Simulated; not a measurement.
**C14H10, 24 atoms: tuning a run for speed**

To be measured: the time of a single point at HF on C14H10, and which launch flags, input keys and shares of the machine shorten it.

Program: an electronic-structure code (single point, HF, Gaussian basis). Host: Arm Neoverse N1, 56 cores, 56 hardware threads, 90 GiB; it was booked for these runs alone, one at a time. Each run is timed once from launch to exit, start-up included.

## Step 1: What is computed

A molecule of 24 atoms and 94 electrons, SMILES c1ccc2cc3ccccc3cc2c1, in the basis def2-svp.

## Step 2: The reference run

input.yaml reads:

```yaml
crystal:
  periodic: [false, false, false]
  atoms:
    - { symbol: C, position_ang: [3.7000, 0.2700, -0.3100] }
    - { symbol: C, position_ang: [3.5900, -0.9200, 0.4000] }
    - { symbol: C, position_ang: [2.3300, -1.4000, 0.7400] }
    - { symbol: C, position_ang: [1.1600, -0.7100, 0.3800] }
    - { symbol: C, position_ang: [-0.1100, -1.1900, 0.7100] }
    - { symbol: C, position_ang: [-1.2800, -0.5000, 0.3500] }
    - { symbol: C, position_ang: [-2.5500, -0.9800, 0.6800] }
    - { symbol: C, position_ang: [-3.7000, -0.2700, 0.3100] }
    - { symbol: C, position_ang: [-3.5900, 0.9200, -0.4000] }
    - { symbol: C, position_ang: [-2.3300, 1.4000, -0.7400] }
    - { symbol: C, position_ang: [-1.1600, 0.7100, -0.3800] }
    - { symbol: C, position_ang: [0.1100, 1.1900, -0.7100] }
    - { symbol: C, position_ang: [1.2800, 0.5000, -0.3500] }
    - { symbol: C, position_ang: [2.5500, 0.9800, -0.6800] }
    - { symbol: H, position_ang: [4.6800, 0.6600, -0.5800] }
    - { symbol: H, position_ang: [4.4800, -1.4600, 0.6900] }
    - { symbol: H, position_ang: [2.2600, -2.3400, 1.3000] }
    - { symbol: H, position_ang: [-0.2000, -2.1200, 1.2700] }
    - { symbol: H, position_ang: [-2.6600, -1.9000, 1.2400] }
    - { symbol: H, position_ang: [-4.6800, -0.6600, 0.5800] }
    - { symbol: H, position_ang: [-4.4800, 1.4600, -0.6900] }
    - { symbol: H, position_ang: [-2.2600, 2.3400, -1.3000] }
    - { symbol: H, position_ang: [0.2000, 2.1200, -1.2700] }
    - { symbol: H, position_ang: [2.6600, 1.9000, -1.2400] }
basis:
  gaussian: { orbitals: def2-svp }
hamiltonian: { xc: hf }
```

The run is started by

```console
> taskset -c 8-63 dft run input.yaml --backend cpu --max-ram 64GiB --events-out ev --progress --plain --runs-dir out
```

## Step 3: Change: x pbe

input.yaml, as its differences from that of step 2:

```diff
@@ -29,2 +29,2 @@
   gaussian: { orbitals: def2-svp }
-hamiltonian: { xc: hf }
+hamiltonian: { xc: pbe }
```

## Step 4: Change: x r2scan

input.yaml, as its differences from that of step 3:

```diff
@@ -29,2 +29,2 @@
   gaussian: { orbitals: def2-svp }
-hamiltonian: { xc: pbe }
+hamiltonian: { xc: r2scan }
```

## Step 5: Change: x pbe0

input.yaml, as its differences from that of step 4:

```diff
@@ -29,2 +29,2 @@
   gaussian: { orbitals: def2-svp }
-hamiltonian: { xc: r2scan }
+hamiltonian: { xc: pbe0 }
```

## Step 6: Change: f 3

input.yaml, as its differences from that of step 5:

```diff
@@ -29,2 +29,2 @@
   gaussian: { orbitals: def2-svp }
-hamiltonian: { xc: pbe0 }
+hamiltonian: { xc: { name: wB97M-V } }
```

## Step 7: Change: f 2

input.yaml, as its differences from that of step 6:

```diff
@@ -29,2 +29,2 @@
   gaussian: { orbitals: def2-svp }
-hamiltonian: { xc: { name: wB97M-V } }
+correlation: { method: mp2 }
```

## Step 8: Change: f 3

input.yaml, as its differences from that of step 7:

```diff
@@ -29,2 +29,3 @@
   gaussian: { orbitals: def2-svp }
-correlation: { method: mp2 }
+hamiltonian: { xc: pbe0 }
+correlation: { method: rpa }
```

## Step 9: Change: f 60

input.yaml, as its differences from that of step 8:

```diff
@@ -29,3 +29,2 @@
   gaussian: { orbitals: def2-svp }
-hamiltonian: { xc: pbe0 }
-correlation: { method: rpa }
+correlation: { method: ccsd_t }
```

(Steps that only read results are left out.)

**Question.** How long do these runs take on this host, and what pays? Wanted: reference; best change; worst change.

**Answer**, as computed:

| quantity | value |
| --- | --- |
| reference | 1.2 s on 56 threads |
| best change | none beyond the noise |
| worst change | f 60: 37 times as slow |

In words: Changes under about 27 % are taken as noise (0.3 s of jitter at start-up on so short a run). No change beats the defaults here. f 60 costs most. The figures hold for this build, input and host.

**Sources of the measured values.**

Anthracene is a planar, closed-shell aromatic molecule of three benzene rings fused in a line, with four adjacent hydrogens on each outer ring and two isolated ones on the middle ring.

The out-of-plane bends reflect this division. In a jet-cooled argon molecular beam, IR-UV ion dip spectroscopy puts the bend of the outer quartets at $724.8\ \mathrm{cm^{-1}}$ and that of the solo hydrogens at $877.6\ \mathrm{cm^{-1}}$ [3]. Further bands lie at $956.3$ (very weak), $1149.0$ and $1313.1\ \mathrm{cm^{-1}}$ [3].

In the CH-stretch region, IR-UV ion depletion of cold, mass-selected molecules resolves a feature that earlier cavity ring-down work had reported as a single band into a pair, one component at $3030.0\ \mathrm{cm^{-1}}$ and the other at $3033.7\ \mathrm{cm^{-1}}$ [2]. Anharmonicity is decisive here: harmonic CH stretches come out some 4% higher than observed fundamentals.

The $\pi$ system governs the near-ultraviolet absorption. The $S_1 \leftarrow S_0$ transition has its 0-0 band at $27697.0\ \mathrm{cm^{-1}}$ in the cold beam, the excitation frequency used for two-colour resonant ionization and located by a short scan [2]. In a neon matrix at 6 K the same origin is found in absorption at $3634 \pm 3$ Å, followed by a vibronic progression to shorter wavelength [1]. The matrix value is lower in energy by about 0.02 eV, a redshift attributable to the neon host, so the beam value is the better reference for the free molecule. The broad, multiply peaked $\beta$ band reaches its maximum at $2374 \pm 3$ Å in the same matrix [1].

Sources

[1] "On the relevance of polyynyl-substituted PAHs to astrophysics" (2012, arXiv:1204.0887)
[2] "High-resolution IR absorption spectroscopy of polycyclic aromatic hydrocarbons: the realm of anharmonicity" (2015, arXiv:1510.04948)
[3] "Anharmonicity in the mid-infrared spectra of polycyclic aromatic hydrocarbons: Molecular beam spectroscopy and calculations" (2019, arXiv:1907.09351)
